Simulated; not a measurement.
# C2H8BN: a spread of methods, bases and states

How do the results and run time of C2H8BN respond when the settings are drawn wide?

The runs use an electronic-structure code, Gaussian basis; the settings change from run to run.

## Step 1: The relaxed structure

The structure was relaxed beforehand with PBE0-D4/def2-TZVP.

SMILES `BCCN`, 12 atoms, charge 0, spin multiplicity 1.

Atoms are counted from 1 here; the program's logs count them from 0.

Bond lengths: B1–C2 1.550 Å, B1–H5 1.198 Å, B1–H6 1.200 Å, C2–C3 1.526 Å, C2–H7 1.098 Å, C2–H8 1.109 Å, C3–N4 1.453 Å, C3–H9 1.095 Å, C3–H10 1.095 Å, N4–H11 1.013 Å, N4–H12 1.013 Å. Angles: C2–B1–H5 120.3°, C2–B1–H6 121.3°, H5–B1–H6 118.3°, B1–C2–C3 118.2°, B1–C2–H7 111.5°, B1–C2–H8 101.7°, C3–C2–H7 111.3°, C3–C2–H8 109.3°, H7–C2–H8 103.2°, C2–C3–N4 116.8°, C2–C3–H9 109.1°, C2–C3–H10 109.2°, N4–C3–H9 108.0°, N4–C3–H10 107.5°, H9–C3–H10 105.6°, C3–N4–H11 110.4°, C3–N4–H12 110.4°, H11–N4–H12 106.5°.

## Step 2: revPBE/def2-SVP

This run has coordinates scaled by 1.25, a point charge of -1.00 e beside it, the search for lower states set to full.

Contents of in.yaml:

```yaml
crystal:
  periodic: [false, false, false]
  atoms:
    - {symbol: B, position_ang: [-1.103225, 2.116056, -0.249914]}
    - {symbol: C, position_ang: [-0.699271, 0.222230, -0.310141]}
    - {symbol: C, position_ang: [1.021527, -0.352066, 0.280633]}
    - {symbol: N, position_ang: [1.299094, -2.144542, 0.371117]}
    - {symbol: H, position_ang: [-2.314443, 2.652302, -0.948763]}
    - {symbol: H, position_ang: [-0.261355, 3.068003, 0.546468]}
    - {symbol: H, position_ang: [-1.014348, -0.321649, -1.530369]}
    - {symbol: H, position_ang: [-1.671005, -0.300329, 0.529089]}
    - {symbol: H, position_ang: [1.271419, 0.177965, 1.517057]}
    - {symbol: H, position_ang: [1.979188, 0.172260, -0.544272]}
    - {symbol: H, position_ang: [1.132239, -2.675686, -0.766457]}
    - {symbol: H, position_ang: [0.456306, -2.683546, 1.148051]}
basis:
  gaussian: {orbitals: def2-SVP, point_charges: [{charge: -1.00, position_ang: [4.938, -0.269, 0.993]}]}
hamiltonian: {xc: {name: revPBE}}
scf: {lower_state_search: full}
output: {forces: true}
```

Command:

```bash
dft run in.yaml --threads 2 --pin off --events-out ev --progress --plain --max-ram 4352MiB
```

What it wrote, cut to the lines that bear on the results:

```text
Functional definition: revPBE
  name "revPBE"
  cite "Zhang & Yang, Phys. Rev. Lett. 80, 890 (1998) doi:10.1103/PhysRevLett.80.890"
  cite "Perdew, Burke & Ernzerhof, Phys. Rev. Lett. 77, 3865 (1996) doi:10.1103/PhysRevLett.77.3865"
[...]
1106 factors; their error is unknown
[...]
mean field -4356.87239912 eV, -160.1121074735 hartree, gradient 2.4e-5 eV, S^2 0.000000; 2 other end points of the search recorded, 0 dependent functions left out
[...]
reference -4356.87244761 eV, -160.1121092553 hartree; 16, 16 occupied and 80, 80 virtual orbitals, 1106 factors
Total energy: -4356.87244761 eV, -160.1121092553 hartree
Atom 0 at    -1.103225     2.116056    -0.249914 Å, force     0.213973    -0.591774     0.152003 eV/Å
Atom 1 at    -0.699271     0.222230    -0.310141 Å, force    -1.301944    -0.427403     0.098404 eV/Å
Atom 2 at     1.021527    -0.352066     0.280633 Å, force     0.708272     0.477151     0.105934 eV/Å
Atom 3 at     1.299094    -2.144542     0.371117 Å, force    -2.674522     0.189629    -0.906486 eV/Å
Atom 4 at    -2.314443     2.652302    -0.948763 Å, force     2.600040    -1.180077     1.466948 eV/Å
Atom 5 at    -0.261355     3.068003     0.546468 Å, force    -1.876719    -2.134541    -1.762075 eV/Å
Atom 6 at    -1.014348    -0.321649    -1.530369 Å, force     0.986123     1.633721     3.564235 eV/Å
Atom 7 at    -1.671005    -0.300329     0.529089 Å, force     2.790607     1.419257    -2.309319 eV/Å
Atom 8 at     1.271419     0.177965     1.517057 Å, force    -0.827234    -1.908340    -3.797356 eV/Å
Atom 9 at     1.979188     0.172260    -0.544272 Å, force    -2.935118    -1.921870     2.564418 eV/Å
Atom 10 at     1.132239    -2.675686    -0.766457 Å, force    -0.051145     2.166338     3.966682 eV/Å
Atom 11 at     0.456306    -2.683546     1.148051 Å, force     2.391355     2.166835    -3.104965 eV/Å
Dipole moment:     0.183877    -0.093278     0.002554 e Å
```

It took 1.7 s on 2 threads of Arm Neoverse V2, shared host.

Largest force 4.520 eV/Å, dipole 0.99 D.

## Step 3: RPBE/def2-TZVPD

Options: charge +1, multiplicity 2.

Contents of in.yaml:

```yaml
crystal:
  periodic: [false, false, false]
  atoms:
    - {symbol: B, position_ang: [-0.882580, 1.692845, -0.199931]}
    - {symbol: C, position_ang: [-0.559417, 0.177784, -0.248113]}
    - {symbol: C, position_ang: [0.817221, -0.281653, 0.224507]}
    - {symbol: N, position_ang: [1.039275, -1.715633, 0.296894]}
    - {symbol: H, position_ang: [-1.851554, 2.121842, -0.759010]}
    - {symbol: H, position_ang: [-0.209084, 2.454402, 0.437175]}
    - {symbol: H, position_ang: [-0.811478, -0.257319, -1.224295]}
    - {symbol: H, position_ang: [-1.336804, -0.240263, 0.423271]}
    - {symbol: H, position_ang: [1.017135, 0.142372, 1.213646]}
    - {symbol: H, position_ang: [1.583350, 0.137808, -0.435418]}
    - {symbol: H, position_ang: [0.905792, -2.140549, -0.613166]}
    - {symbol: H, position_ang: [0.365045, -2.146837, 0.918441]}
basis:
  gaussian: {orbitals: def2-TZVPD}
total_charge: 1
magnetization: {spin_polarized: true, initial_magnetization: 1}
hamiltonian: {xc: {name: RPBE}}
```

Launched as before.

What it wrote:

```text
Functional definition: RPBE
  name "RPBE"
  cite "Hammer, Hansen & Nørskov, Phys. Rev. B 59, 7413 (1999) doi:10.1103/PhysRevB.59.7413"
  cite "Perdew, Burke & Ernzerhof, Phys. Rev. Lett. 77, 3865 (1996) doi:10.1103/PhysRevLett.77.3865"
  parameter kappa = 0.804
  parameter beta = 0.06672455060314922
  exchange = rpbe_x(kappa = kappa, mu = beta*pi^2/3)
  correlation = pbe_c(beta = beta)
1100 factors; their error is unknown
mean field evaluation 1: about -4336.2096 eV, gradient 7.4e1 eV
mean field evaluation 2: about -4135.2278 eV, gradient 1.7e2 eV
mean field evaluation 4: about -4331.6708 eV, gradient 6.1e1 eV
mean field evaluation 8: about -4363.0053 eV, gradient 1.8e0 eV
mean field evaluation 16: about -4362.9819 eV, gradient 3.5e-3 eV
mean field evaluation 32: about -4362.4745 eV, gradient 8.6e0 eV
mean field -4362.98184686 eV, -160.3366255370 hartree, gradient 4.2e-5 eV, S^2 0.752708; 2 other end points of the search recorded, 0 dependent functions left out
reference -4362.98189114 eV, -160.3366271641 hartree; 16, 15 occupied and 204, 205 virtual orbitals, 1100 factors
Total energy: -4362.98189114 eV, -160.3366271641 hartree
```

Wall time 7 s (2 threads of Arm Neoverse V2, shared host).

⟨S²⟩ 0.753.

## Step 4: B97/def2-mTZVPP

Edit in.yaml of step 3 so:

```diff
@@ -16,5 +16,3 @@
 basis:
-  gaussian: {orbitals: def2-TZVPD}
-total_charge: 1
-magnetization: {spin_polarized: true, initial_magnetization: 1}
-hamiltonian: {xc: {name: RPBE}}
+  gaussian: {orbitals: def2-mTZVPP}
+hamiltonian: {xc: {name: B97}}
```

Same command.

What it wrote, cut to the lines that bear on the results:

```text
Functional definition: B97
  name "B97"
  cite "Becke, J. Chem. Phys. 107, 8554 (1997) doi:10.1063/1.475007"
[...]
      + integral(e_c_pw_opposite_spin*poly(b97_u_opposite, cos0, cos1, cos2))
1160 factors; their error is unknown
[...]
mean field -4370.10205275 eV, -160.5982882771 hartree, gradient 6.6e-5 eV, S^2 0.000000; 0 other end points of the search recorded, 0 dependent functions left out
reference -4370.10207937 eV, -160.5982892552 hartree; 16, 16 occupied and 105, 105 virtual orbitals, 1160 factors
Total energy: -4370.10207937 eV, -160.5982892552 hartree
```

Run time: 3.3 s. Hardware: 2 threads of Arm Neoverse V2, shared host.

## Step 5: MP2/6-31++G**

Set apart from the defaults: charge +1, multiplicity 2, restricted open-shell orbitals.

Edit in.yaml of step 4 so:

```diff
@@ -16,3 +16,6 @@
 basis:
-  gaussian: {orbitals: def2-mTZVPP}
-hamiltonian: {xc: {name: B97}}
+  gaussian: {orbitals: "6-31++G**"}
+total_charge: 1
+magnetization: {spin_polarized: false, initial_magnetization: 1}
+hamiltonian: {xc: {name: HF}}
+correlation: {method: mp2}
```

Launched as before.

What it wrote, cut to the lines that bear on the results:

```text
Functional definition: HF
  name "HF"
  cite "Fock, Z. Phys. 61, 126 (1930) doi:10.1007/BF01340294"
  parent pbe
[...]
1131 factors; integrals over basis functions are off by at most 1.2e-3 eV
[...]
mean field -4332.28582938 eV, -159.2085677010 hartree, gradient 2.3e-6 eV, S^2 0.750000; 2 other end points of the search recorded, 0 dependent functions left out
[...]
4 core orbitals not correlated: weight in the atoms' cores, before any rotation towards them, 1.000 or more for the frozen orbitals, at most 0.000 for the correlated occupied ones
reference -4332.28582938 eV, -159.2085677010 hartree; 12, 11 occupied and 108, 109 virtual orbitals, 1131 factors
second order -13.96172748 eV of doubles, -0.07596902 eV of singles
Total energy: -4346.32352588 eV, -159.7244435320 hartree
```

It took 3 s on 2 threads of Arm Neoverse V2, shared host.

## Step 6: CAM-B3LYP/6-31++G**

This run has D3(BJ) with three-body dispersion.

Edit in.yaml of step 5 so:

```diff
@@ -17,5 +17,3 @@
   gaussian: {orbitals: "6-31++G**"}
-total_charge: 1
-magnetization: {spin_polarized: false, initial_magnetization: 1}
-hamiltonian: {xc: {name: HF}}
-correlation: {method: mp2}
+hamiltonian: {xc: {name: CAM-B3LYP}, dispersion: d3bjatm}
+output: {forces: true}
```

Same command.

What it wrote, cut to the lines that bear on the results:

```text
Functional definition: CAM-B3LYP
  name "CAM-B3LYP"
  cite "Yanai, Tew & Handy, Chem. Phys. Lett. 393, 51 (2004) doi:10.1016/j.cplett.2004.06.011"
  cite "Iikura, Tsuneda, Yanai & Hirao, J. Chem. Phys. 115, 3540 (2001) doi:10.1063/1.1383587"
  cite "Becke, Phys. Rev. A 38, 3098 (1988) doi:10.1103/PhysRevA.38.3098"
  cite "Lee, Yang & Parr, Phys. Rev. B 37, 785 (1988) doi:10.1103/PhysRevB.37.785"
  cite "Vosko, Wilk & Nusair, Can. J. Phys. 58, 1200 (1980) doi:10.1139/p80-159"
[...]
  # Exact exchange under (alpha + beta erf(omega r))/r, Becke's under what is left of 1/r.
[...]
1132 factors; integrals over basis functions are off by at most 1.2e-3 eV
392 factors; integrals over basis functions are off by at most 2.0e-5 eV
[...]
mean field -4367.87978295 eV, -160.5166213681 hartree, gradient 8.9e-5 eV, S^2 0.000000; 0 other end points of the search recorded, 0 dependent functions left out
[...]
Atom 2 at     0.817221    -0.281653     0.224507 Å, force     0.133935     0.246878     0.040090 eV/Å
Atom 3 at     1.039275    -1.715633     0.296894 Å, force    -0.038586    -0.101376    -0.012085 eV/Å
Atom 4 at    -1.851554     2.121842    -0.759010 Å, force     0.039111    -0.019758     0.031688 eV/Å
Atom 5 at    -0.209084     2.454402     0.437175 Å, force    -0.031160    -0.029627    -0.024881 eV/Å
Atom 6 at    -0.811478    -0.257319    -1.224295 Å, force     0.004586    -0.003785    -0.046780 eV/Å
Atom 7 at    -1.336804    -0.240263     0.423271 Å, force    -0.011382    -0.006216     0.015699 eV/Å
Atom 8 at     1.017135     0.142372     1.213646 Å, force     0.011813    -0.002261     0.035070 eV/Å
Atom 9 at     1.583350     0.137808    -0.435418 Å, force     0.032881     0.001264    -0.021023 eV/Å
Atom 10 at     0.905792    -2.140549    -0.613166 Å, force     0.052466    -0.084409    -0.112129 eV/Å
Atom 11 at     0.365045    -2.146837     0.918441 Å, force    -0.028789    -0.085220     0.120372 eV/Å
Dipole moment:    -0.291169    -0.059433    -0.105383 e Å
```

Wall time 2.7 s (2 threads of Arm Neoverse V2, shared host).

Largest force 0.284 eV/Å, dipole 1.51 D.

## Step 7: wB97X-V/def2-TZVPD

Set apart from the defaults: unrestricted orbitals, the search for lower states set to light.

Edit in.yaml of step 6 so:

```diff
@@ -16,4 +16,5 @@
 basis:
-  gaussian: {orbitals: "6-31++G**"}
-hamiltonian: {xc: {name: CAM-B3LYP}, dispersion: d3bjatm}
-output: {forces: true}
+  gaussian: {orbitals: def2-TZVPD}
+magnetization: {spin_polarized: true, initial_magnetization: 0}
+hamiltonian: {xc: {name: wB97X-V}}
+scf: {lower_state_search: light}
```

Same command.

What it wrote, cut to the lines that bear on the results:

```text
Functional definition: wB97X-V
  name "wB97X-V"
  cite "Mardirossian & Head-Gordon, Phys. Chem. Chem. Phys. 16, 9904 (2014) doi:10.1039/C3CP54374A"
  cite "Becke, J. Chem. Phys. 107, 8554 (1997) doi:10.1063/1.475007"
  cite "Vydrov & Van Voorhis, J. Chem. Phys. 133, 244103 (2010) doi:10.1063/1.3521275"
[...]
      + integral(e_c_pw_opposite_spin*poly(b97_u_opposite, cos0, cos1)) + vv10(b, c)
1100 factors; their error is unknown
477 factors; integrals over basis functions are off by at most 4.7e-6 eV
[...]
mean field -4370.44186822 eV, -160.6107762653 hartree, gradient 4.6e-5 eV, S^2 0.000000; 0 other end points of the search recorded, 0 dependent functions left out
reference -4370.44186558 eV, -160.6107761681 hartree; 16, 16 occupied and 204, 204 virtual orbitals, 1100 factors
Total energy: -4370.44186558 eV, -160.6107761681 hartree
```

Run time: 17 s. Hardware: 2 threads of Arm Neoverse V2, shared host; peak memory 0.82 GiB.

⟨S²⟩ 0.000.

## Step 8: revPBE0/aug-pcseg-2

Options: charge +1, multiplicity 2, D3(BJ) dispersion, relativity set to scalar.

Edit in.yaml of step 7 so:

```diff
@@ -16,5 +16,6 @@
 basis:
-  gaussian: {orbitals: def2-TZVPD}
-magnetization: {spin_polarized: true, initial_magnetization: 0}
-hamiltonian: {xc: {name: wB97X-V}}
-scf: {lower_state_search: light}
+  gaussian: {orbitals: aug-pcseg-2}
+total_charge: 1
+magnetization: {spin_polarized: true, initial_magnetization: 1}
+hamiltonian: {xc: {name: revPBE0}, dispersion: d3bj, pseudopotentials: {relativity: scalar}}
+output: {forces: true}
```

Same command.

What it wrote, cut to the lines that bear on the results:

```text
Functional definition: revPBE0
  name "revPBE0"
  cite "Zhang & Yang, Phys. Rev. Lett. 80, 890 (1998) doi:10.1103/PhysRevLett.80.890"
  cite "Adamo & Barone, J. Chem. Phys. 110, 6158 (1999) doi:10.1063/1.478522"
  cite "Perdew, Burke & Ernzerhof, Phys. Rev. Lett. 77, 3865 (1996) doi:10.1103/PhysRevLett.77.3865"
[...]
1280 factors; their error is unknown
[...]
mean field -4362.49625389 eV, -160.3187803243 hartree, gradient 5.8e-5 eV, S^2 0.755623; 0 other end points of the search recorded, 0 dependent functions left out
[...]
reference -4362.49630006 eV, -160.3187820211 hartree; 16, 15 occupied and 352, 353 virtual orbitals, 1280 factors
Total energy: -4362.94364934 eV, -160.3352218037 hartree
Relativity: scalar
Atom 0 at    -0.882580     1.692845    -0.199931 Å, force     0.715550     1.015356     0.566084 eV/Å
[...]
Atom 2 at     0.817221    -0.281653     0.224507 Å, force     2.992674     0.787309     0.915343 eV/Å
Atom 3 at     1.039275    -1.715633     0.296894 Å, force    -3.131629     1.640372    -1.049981 eV/Å
Atom 4 at    -1.851554     2.121842    -0.759010 Å, force    -0.047384    -0.400122    -0.071410 eV/Å
Atom 5 at    -0.209084     2.454402     0.437175 Å, force    -0.096454    -0.139314    -0.117466 eV/Å
Atom 6 at    -0.811478    -0.257319    -1.224295 Å, force     0.124865     0.036317     0.059854 eV/Å
Atom 7 at    -1.336804    -0.240263     0.423271 Å, force     0.006312     0.108918    -0.074335 eV/Å
Atom 8 at     1.017135     0.142372     1.213646 Å, force    -0.187067    -0.131733     0.007816 eV/Å
Atom 9 at     1.583350     0.137808    -0.435418 Å, force    -0.138012    -0.137118    -0.093198 eV/Å
Atom 10 at     0.905792    -2.140549    -0.613166 Å, force     0.972919    -0.588659    -0.388241 eV/Å
Atom 11 at     0.365045    -2.146837     0.918441 Å, force     0.511124    -0.595101     0.908541 eV/Å
Dipole moment:     0.131066    -0.709391     0.019963 e Å
```

Run time: 19 s. Hardware: 2 threads of Arm Neoverse V2, shared host; peak memory 0.9 GiB.

Largest force 3.688 eV/Å, ⟨S²⟩ 0.756.

## Step 9: B2GP-PLYP/def2-TZVPP

This run has high accuracy.

Edit in.yaml of step 8 so:

```diff
@@ -16,6 +16,4 @@
 basis:
-  gaussian: {orbitals: aug-pcseg-2}
-total_charge: 1
-magnetization: {spin_polarized: true, initial_magnetization: 1}
-hamiltonian: {xc: {name: revPBE0}, dispersion: d3bj, pseudopotentials: {relativity: scalar}}
-output: {forces: true}
+  gaussian: {orbitals: def2-TZVPP}
+hamiltonian: {xc: {name: B2GP-PLYP}}
+accuracy: high
```

Launched as before.

What it wrote, cut to the lines that bear on the results:

```text
Functional definition: B2GP-PLYP
  name "B2GP-PLYP"
  cite "Karton, Tarnopolsky, Lamère, Schatz & Martin, J. Phys. Chem. A 112, 12868 (2008) doi:10.1021/jp801805p"
  cite "Becke, Phys. Rev. A 38, 3098 (1988) doi:10.1103/PhysRevA.38.3098"
  cite "Lee, Yang & Parr, Phys. Rev. B 37, 785 (1988) doi:10.1103/PhysRevB.37.785"
[...]
4265 factors; integrals over basis functions are off by at most 5.0e-9 eV
[...]
mean field -4359.21582287 eV, -160.1982267078 hartree, gradient 7.4e-9 eV, S^2 0.000000; 0 other end points of the search recorded, 0 dependent functions left out
4 core orbitals not correlated: weight in the atoms' cores, before any rotation towards them, 1.000 or more for the frozen orbitals, at most 0.000 for the correlated occupied ones
reference -4359.21584498 eV, -160.1982275204 hartree; 12, 12 occupied and 220, 220 virtual orbitals, 4265 factors
second order -20.84912935 eV of doubles, -0.00000000 eV of singles
Total energy: -4366.72153155 eV, -160.4740564142 hartree
```

Wall time 24 s (2 threads of Arm Neoverse V2, shared host); peak memory 1.6 GiB.

## Step 10: r2SCAN0/def2-mTZVPP

This run has multiplicity 3, a grid of angular degree 11, D3(BJ) with three-body dispersion.

Edit in.yaml of step 9 so:

```diff
@@ -16,4 +16,5 @@
 basis:
-  gaussian: {orbitals: def2-TZVPP}
-hamiltonian: {xc: {name: B2GP-PLYP}}
-accuracy: high
+  gaussian: {orbitals: def2-mTZVPP, final_grid: {core_spheres: 5, valence_spheres: 4, degree: 11}}
+magnetization: {spin_polarized: true, initial_magnetization: 2}
+hamiltonian: {xc: {name: r2SCAN0}, dispersion: d3bjatm}
+output: {forces: true}
```

Same command.

What it wrote, cut to the lines that bear on the results:

```text
Functional definition: r2SCAN0
  name "r2SCAN0"
  cite "Bursch, Neugebauer, Ehlert & Grimme, J. Chem. Phys. 156, 134105 (2022) doi:10.1063/5.0086040"
  cite "Furness, Kaplan, Ning, Perdew & Sun, J. Phys. Chem. Lett. 11, 8208 (2020) doi:10.1021/acs.jpclett.0c02405"
  cite "Furness, Kaplan, Ning, Perdew & Sun, J. Phys. Chem. Lett. 11, 9248 (2020) doi:10.1021/acs.jpclett.0c03077"
  parent r2scan
[...]
1128 factors; integrals over basis functions are off by at most 1.1e-3 eV
[...]
mean field -4363.59814665 eV, -160.3592741365 hartree, gradient 2.2e-5 eV, S^2 2.012004; 2 other end points of the search recorded, 0 dependent functions left out
[...]
reference -4363.59816052 eV, -160.3592746462 hartree; 17, 15 occupied and 104, 106 virtual orbitals, 1128 factors
Total energy: -4363.65976217 eV, -160.3615384649 hartree
[...]
Atom 2 at     0.817221    -0.281653     0.224507 Å, force     2.768910     0.991925     0.560326 eV/Å
Atom 3 at     1.039275    -1.715633     0.296894 Å, force    -1.973735     0.889163    -0.626428 eV/Å
Atom 4 at    -1.851554     2.121842    -0.759010 Å, force    -0.753423    -0.187131    -0.521802 eV/Å
Atom 5 at    -0.209084     2.454402     0.437175 Å, force    -0.359004     0.434383    -0.062487 eV/Å
Atom 6 at    -0.811478    -0.257319    -1.224295 Å, force     0.493504    -0.208669     0.087277 eV/Å
Atom 7 at    -1.336804    -0.240263     0.423271 Å, force     0.463885    -0.383324    -0.147774 eV/Å
Atom 8 at     1.017135     0.142372     1.213646 Å, force    -0.278550    -0.037938    -0.143062 eV/Å
Atom 9 at     1.583350     0.137808    -0.435418 Å, force    -0.284311    -0.099688     0.043421 eV/Å
Atom 10 at     0.905792    -2.140549    -0.613166 Å, force     0.362779    -0.207348     0.005990 eV/Å
Atom 11 at     0.365045    -2.146837     0.918441 Å, force     0.303918    -0.146629     0.273223 eV/Å
Dipole moment:     0.291435    -1.208089     0.033774 e Å
```

Wall time 4.7 s (2 threads of Arm Neoverse V2, shared host).

Largest force 4.369 eV/Å, dipole 5.97 D, ⟨S²⟩ 2.012.

## Step 11: All runs side by side

| level | charge | multiplicity | geometry | functions | energy (eV) | time |
| --- | --- | --- | --- | --- | --- | --- |
| revPBE/def2-SVP | 0 | 1 | scaled, point charge | 96 | -4356.872 | 1.7 s |
| RPBE/def2-TZVPD | 1 | 2 | relaxed | 220 | -4362.982 | 7 s |
| B97/def2-mTZVPP | 0 | 1 | relaxed | 121 | -4370.102 | 3.3 s |
| MP2/6-31++G** | 1 | 2 | relaxed | 124 | -4346.324 | 3 s |
| CAM-B3LYP/6-31++G** | 0 | 1 | relaxed | 124 | -4368.024 | 2.7 s |
| wB97X-V/def2-TZVPD | 0 | 1 | relaxed | 220 | -4370.442 | 17 s |
| revPBE0/aug-pcseg-2 | 1 | 2 | relaxed | 368 | -4362.944 | 19 s |
| B2GP-PLYP/def2-TZVPP | 0 | 1 | relaxed | 236 | -4366.722 | 24 s |
| r2SCAN0/def2-mTZVPP | 0 | 3 | relaxed | 121 | -4363.660 | 4.7 s |

## Step 12: Outcome

```
                                         quantity                       value
                                             runs                           9
                                         quickest      revPBE/def2-SVP, 1.7 s
                                          slowest  B2GP-PLYP/def2-TZVPP, 24 s
spread of total energies, same state and geometry                      3.7 eV
```

**Reading.** Run time spans a factor of 14, from revPBE/def2-SVP to B2GP-PLYP/def2-TZVPP. Total energies of the same state differ by 4 eV between levels (basis, cores and relativity included), so only differences within one level mean anything. Relativity, where set, shifts totals too. At the PBE0-D4/def2-TZVP geometry and in the same state, other levels leave forces up to 0.28 eV/Å (CAM-B3LYP/6-31++G**), against 4.5 eV/Å where the atoms were moved.
